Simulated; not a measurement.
# CH5B2NO: a spread of methods and bases, part 2 of 2

Gaussian basis; the settings change from run to run. Earlier steps stand in the parts before.

## Step 8: wB97X/x2c-TZVPPall

Options: a grid of angular degree 23.

in.yaml

```yaml
crystal:
  periodic: [false, false, false]
  atoms:
    - {symbol: B, position_ang: [-0.192116, -0.591664, 1.578459]}
    - {symbol: B, position_ang: [0.229012, -0.611925, -0.060315]}
    - {symbol: O, position_ang: [1.119317, -1.472437, -0.658982]}
    - {symbol: N, position_ang: [-0.431676, 0.314700, -0.882563]}
    - {symbol: C, position_ang: [-0.465757, 1.488737, -1.300339]}
    - {symbol: H, position_ang: [-1.231837, -1.017151, 1.993720]}
    - {symbol: H, position_ang: [0.546259, -0.110376, 2.394301]}
    - {symbol: H, position_ang: [1.487696, -2.117196, -0.054134]}
    - {symbol: H, position_ang: [0.300568, 2.236629, -1.056201]}
    - {symbol: H, position_ang: [-1.278366, 1.829485, -1.951045]}
basis:
  gaussian: {orbitals: x2c-TZVPPall, final_grid: {core_spheres: 8, valence_spheres: 7, degree: 23}}
hamiltonian: {xc: {name: wB97X}}
output: {forces: true}
```

The run is started by

```sh
dft run in.yaml --threads 2 --pin off --events-out ev --progress --plain --max-ram 4352MiB
```

The log of the run:

```text
Functional definition: wB97X
  name "wB97X"
  cite "Chai & Head-Gordon, J. Chem. Phys. 128, 084106 (2008) doi:10.1063/1.2834918"
  cite "Becke, J. Chem. Phys. 107, 8554 (1997) doi:10.1063/1.475007"
  parameter omega = 0.3/bohr
  parameter cx = 0.157706
  parameter cx1 = 0.726479
  parameter cx2 = 1.04760
  parameter cx3 = -5.70635
  parameter cx4 = 13.2794
  parameter css1 = -4.33879
  parameter css2 = 18.2308
  parameter css3 = -31.7430
  parameter css4 = 17.2901
  parameter cos1 = 2.37031
  parameter cos2 = -11.3995
  parameter cos3 = 6.58405
  parameter cos4 = -3.78132
  # The coefficients of nought are those of the uniform gas.
  exchange = spin_sum(e_x_unif_sr(omega)*poly(b97_u_x, 1 - cx, cx1, cx2, cx3, cx4)) + cx*exact_x_sr(omega)
      + exact_x_lr(omega)
  correlation = spin_sum(e_c_pw_same_spin*poly(b97_u_same, 1, css1, css2, css3, css4))
      + integral(e_c_pw_opposite_spin*poly(b97_u_opposite, 1, cos1, cos2, cos3, cos4))
1121 factors; their error is unknown
293 factors; integrals over basis functions are off by at most 1.2e-5 eV
mean field evaluation 1: about -6005.8087 eV, gradient 5.8e1 eV
mean field evaluation 2: about -6005.2213 eV, gradient 6.3e1 eV
mean field evaluation 4: about -6012.0035 eV, gradient 2.1e0 eV
mean field evaluation 8: about -6012.0136 eV, gradient 7.1e-2 eV
mean field evaluation 16: about -6012.0069 eV, gradient 1.5e-4 eV
mean field -6012.00688119 eV, -220.9371777989 hartree, gradient 6.9e-5 eV, S^2 0.000000; 0 other end points of the search recorded, 0 dependent functions left out
the calculation of the forces begins
reference -6012.00684625 eV, -220.9371765150 hartree; 18, 18 occupied and 207, 207 virtual orbitals, 1121 factors
Total energy: -6012.00684625 eV, -220.9371765150 hartree
Relativity: scalar
Atom 0 at    -0.192116    -0.591664     1.578459 Å, force     0.000334    -0.021245     0.175973 eV/Å
Atom 1 at     0.229012    -0.611925    -0.060315 Å, force     0.014289    -0.031628     0.121628 eV/Å
Atom 2 at     1.119317    -1.472437    -0.658982 Å, force     0.140525    -0.194088     0.068026 eV/Å
Atom 3 at    -0.431676     0.314700    -0.882563 Å, force    -0.145947     0.172542    -0.192750 eV/Å
Atom 4 at    -0.465757     1.488737    -1.300339 Å, force     0.031564     0.072354    -0.036470 eV/Å
Atom 5 at    -1.231837    -1.017151     1.993720 Å, force     0.035215     0.007887    -0.022843 eV/Å
Atom 6 at     0.546259    -0.110376     2.394301 Å, force    -0.036794    -0.009200    -0.027624 eV/Å
Atom 7 at     1.487696    -2.117196    -0.054134 Å, force    -0.045228     0.105821    -0.128380 eV/Å
Atom 8 at     0.300568     2.236629    -1.056201 Å, force    -0.043712    -0.064986    -0.006132 eV/Å
Atom 9 at    -1.278366     1.829485    -1.951045 Å, force     0.049753    -0.037457     0.048573 eV/Å
Dipole moment:     0.105063     0.172624     0.140203 e Å
```

It took 3.8 s on 2 threads of AMD EPYC 9B14, shared host; peak memory 0.57 GiB.

Largest force 0.297 eV/Å, dipole 1.18 D.

## Step 9: wB97/cc-pVDZ

This run has multiplicity 3, atoms shaken by 0.15 Å.

in.yaml

```yaml
crystal:
  periodic: [false, false, false]
  atoms:
    - {symbol: B, position_ang: [-0.242393, -0.413995, 1.569084]}
    - {symbol: B, position_ang: [0.188677, -0.354854, 0.005470]}
    - {symbol: O, position_ang: [1.219657, -1.708790, -0.593979]}
    - {symbol: N, position_ang: [-0.520432, 0.208018, -0.906630]}
    - {symbol: C, position_ang: [-0.386594, 1.678287, -1.297439]}
    - {symbol: H, position_ang: [-1.134648, -0.930671, 2.036223]}
    - {symbol: H, position_ang: [0.527735, -0.329942, 2.314960]}
    - {symbol: H, position_ang: [1.463873, -2.004490, -0.148082]}
    - {symbol: H, position_ang: [0.154264, 2.453686, -1.115521]}
    - {symbol: H, position_ang: [-1.403620, 1.797331, -2.044841]}
basis:
  gaussian: {orbitals: cc-pVDZ}
magnetization: {spin_polarized: true, initial_magnetization: 2}
hamiltonian: {xc: {name: wB97}}
output: {forces: true}
```

Same command.

The log of the run:

```text
Functional definition: wB97
  name "wB97"
  cite "Chai & Head-Gordon, J. Chem. Phys. 128, 084106 (2008) doi:10.1063/1.2834918"
  cite "Becke, J. Chem. Phys. 107, 8554 (1997) doi:10.1063/1.475007"
  parameter omega = 0.4/bohr
  parameter cx1 = 1.13116
  parameter cx2 = -2.74915
  parameter cx3 = 12.0900
  parameter cx4 = -5.71642
  parameter css1 = -2.55352
  parameter css2 = 11.8926
  parameter css3 = -26.9452
  parameter css4 = 17.0927
  parameter cos1 = 3.99051
  parameter cos2 = -17.0066
  parameter cos3 = 1.07292
  parameter cos4 = 8.88211
  # The coefficients of nought are those of the uniform gas.
  exchange = spin_sum(e_x_unif_sr(omega)*poly(b97_u_x, 1, cx1, cx2, cx3, cx4)) + exact_x_lr(omega)
  correlation = spin_sum(e_c_pw_same_spin*poly(b97_u_same, 1, css1, css2, css3, css4))
      + integral(e_c_pw_opposite_spin*poly(b97_u_opposite, 1, cos1, cos2, cos3, cos4))
1111 factors; their error is unknown
376 factors; integrals over basis functions are off by at most 3.1e-5 eV
mean field evaluation 1: about -5980.2608 eV, gradient 4.4e1 eV
mean field evaluation 2: about -5967.5303 eV, gradient 7.2e1 eV
mean field evaluation 4: about -5988.5214 eV, gradient 6.4e0 eV
mean field evaluation 8: about -5989.0560 eV, gradient 5.8e-1 eV
mean field evaluation 16: about -5989.0647 eV, gradient 3.8e-2 eV
mean field evaluation 32: about -5988.4242 eV, gradient 4.3e0 eV
mean field -5989.06475812 eV, -220.0940703269 hartree, gradient 2.0e-5 eV, S^2 2.024601; 2 other end points of the search recorded, 0 dependent functions left out
the calculation of the forces begins
reference -5989.06474883 eV, -220.0940699857 hartree; 19, 17 occupied and 76, 78 virtual orbitals, 1111 factors
Total energy: -5989.06474883 eV, -220.0940699857 hartree
Atom 0 at    -0.242393    -0.413995     1.569084 Å, force    -0.520640    -0.783530    -1.465533 eV/Å
Atom 1 at     0.188677    -0.354854     0.005470 Å, force     4.250719    -6.371902     0.119368 eV/Å
Atom 2 at     1.219657    -1.708790    -0.593979 Å, force   -40.128229    48.983592   -67.403494 eV/Å
Atom 3 at    -0.520432     0.208018    -0.906630 Å, force    -0.669779     4.659823    -3.001334 eV/Å
Atom 4 at    -0.386594     1.678287    -1.297439 Å, force    -9.518960    -6.882237    -4.941231 eV/Å
Atom 5 at    -1.134648    -0.930671     2.036223 Å, force    -2.229175    -0.651179     0.233099 eV/Å
Atom 6 at     0.527735    -0.329942     2.314960 Å, force     3.310210     1.154907     3.103736 eV/Å
Atom 7 at     1.463873    -2.004490    -0.148082 Å, force    37.641419   -45.477974    69.141715 eV/Å
Atom 8 at     0.154264     2.453686    -1.115521 Å, force     4.533473     4.877611     2.160606 eV/Å
Atom 9 at    -1.403620     1.797331    -2.044841 Å, force     3.330962     0.490888     2.053066 eV/Å
Dipole moment:    -0.055847     0.504113     0.399540 e Å
```

It took 11 s on 2 threads of AMD EPYC 9B14, shared host; peak memory 0.36 GiB.

Largest force 92.482 eV/Å, dipole 3.10 D, ⟨S²⟩ 2.025.

## Step 10: B3LYP5/aug-pcseg-2

Set apart from the defaults: atoms shaken by 0.08 Å.

in.yaml

```yaml
crystal:
  periodic: [false, false, false]
  atoms:
    - {symbol: B, position_ang: [-0.187494, -0.626425, 1.499415]}
    - {symbol: B, position_ang: [0.380906, -0.696412, 0.091926]}
    - {symbol: O, position_ang: [1.215966, -1.357033, -0.750407]}
    - {symbol: N, position_ang: [-0.581934, 0.195666, -0.769346]}
    - {symbol: C, position_ang: [-0.570820, 1.472799, -1.342012]}
    - {symbol: H, position_ang: [-1.133916, -0.966538, 2.121802]}
    - {symbol: H, position_ang: [0.507728, 0.099418, 2.427732]}
    - {symbol: H, position_ang: [1.388862, -2.052799, -0.111749]}
    - {symbol: H, position_ang: [0.234329, 2.318469, -0.981153]}
    - {symbol: H, position_ang: [-1.118908, 1.778408, -2.109207]}
basis:
  gaussian: {orbitals: aug-pcseg-2}
hamiltonian: {xc: {name: B3LYP5}}
output: {forces: true}
```

The command is unchanged.

The log of the run:

```text
Functional definition: B3LYP5
  name "B3LYP5"
  cite "Stephens, Devlin, Chabalowski & Frisch, J. Phys. Chem. 98, 11623 (1994) doi:10.1021/j100096a001"
  cite "Becke, Phys. Rev. A 38, 3098 (1988) doi:10.1103/PhysRevA.38.3098"
  cite "Lee, Yang & Parr, Phys. Rev. B 37, 785 (1988) doi:10.1103/PhysRevB.37.785"
  cite "Vosko, Wilk & Nusair, Can. J. Phys. 58, 1200 (1980) doi:10.1139/p80-159"
  parameter a0 = 0.2
  parameter ax = 0.72
  parameter ac = 0.81
  exchange = (1 - a0 - ax)*slater_x + ax*b88_x + a0*exact_x
  correlation = (1 - ac)*vwn5_c + ac*lyp_c
1280 factors; their error is unknown
mean field evaluation 1: about -5995.2998 eV, gradient 6.9e1 eV
mean field evaluation 2: about -5962.7848 eV, gradient 1.3e2 eV
mean field evaluation 4: about -6004.7077 eV, gradient 1.4e1 eV
mean field evaluation 8: about -6005.0682 eV, gradient 2.5e-1 eV
mean field evaluation 16: about -6005.0372 eV, gradient 6.0e-4 eV
mean field -6005.03720132 eV, -220.6810467879 hartree, gradient 4.8e-5 eV, S^2 0.000000; 0 other end points of the search recorded, 0 dependent functions left out
the calculation of the forces begins
reference -6005.03752595 eV, -220.6810587181 hartree; 18, 18 occupied and 327, 327 virtual orbitals, 1280 factors
Total energy: -6005.03752595 eV, -220.6810587181 hartree
Atom 0 at    -0.187494    -0.626425     1.499415 Å, force     0.758751     1.545089     5.742460 eV/Å
Atom 1 at     0.380906    -0.696412     0.091926 Å, force    -2.064103     2.399572    -5.524802 eV/Å
Atom 2 at     1.215966    -1.357033    -0.750407 Å, force     0.167680    -0.472110     1.520009 eV/Å
Atom 3 at    -0.581934     0.195666    -0.769346 Å, force     0.705164     5.179292    -2.193481 eV/Å
Atom 4 at    -0.570820     1.472799    -1.342012 Å, force     5.312998    -4.871888     7.317277 eV/Å
Atom 5 at    -1.133916    -0.966538     2.121802 Å, force    -0.388844    -0.296127    -0.587704 eV/Å
Atom 6 at     0.507728     0.099418     2.427732 Å, force    -0.938250    -1.021761    -1.839563 eV/Å
Atom 7 at     1.388862    -2.052799    -0.111749 Å, force     1.218727    -1.026896    -0.645235 eV/Å
Atom 8 at     0.234329     2.318469    -0.981153 Å, force    -1.853659    -2.086380    -0.707752 eV/Å
Atom 9 at    -1.118908     1.778408    -2.109207 Å, force    -2.918463     0.651210    -3.081209 eV/Å
Dipole moment:     0.113187     0.118020     0.046526 e Å
```

It took 8.5 s on 2 threads of AMD EPYC 9B14, shared host; peak memory 1.2 GiB.

Largest force 10.272 eV/Å, dipole 0.82 D.

## Step 11: All runs side by side

| level | charge | multiplicity | geometry | functions | energy (eV) | time |
| --- | --- | --- | --- | --- | --- | --- |
| BCCD(T)/cc-pVDZ | -1 | 2 | shaken, point charge | 95 | -5988.289 | 23 s |
| revPBE0/aug-cc-pVTZ | -1 | 2 | relaxed | 345 | -6008.465 | 28 s |
| r2SCAN/6-31G* | 1 | 2 | relaxed | 85 | -5993.847 | 7 s |
| PBE0/6-31++G** | 0 | 1 | shaken | 125 | -5998.243 | 1.2 s |
| wB97/ANO-RCC-VTZP | -1 | 2 | shaken | 220 | -6010.542 | 4 min |
| HSE06/6-31G | 0 | 3 | relaxed | 55 | -5995.262 | 1.3 s |
| wB97X/x2c-TZVPPall | 0 | 1 | relaxed | 225 | -6012.007 | 3.8 s |
| wB97/cc-pVDZ | 0 | 3 | shaken | 95 | -5989.065 | 11 s |
| B3LYP5/aug-pcseg-2 | 0 | 1 | shaken | 345 | -6005.038 | 8.5 s |

## Step 12: What came out

This closing draws on all 2 parts.

```
quantity                     value
    runs                         9
quickest     PBE0/6-31++G**, 1.2 s
 slowest  wB97/ANO-RCC-VTZP, 4 min
```

In words: The runs differ in state or geometry as well as level, so their energies can't be set against each other. wB97/ANO-RCC-VTZP took 193 times as long as PBE0/6-31++G**. The jobs differ in tasks and options as well as level. At the PBE0-D4/def2-TZVP geometry and in the same state, runs without warnings or point charges leave forces up to 0.30 eV/Å (wB97X/x2c-TZVPPall), against 10.3 eV/Å where the atoms were moved.
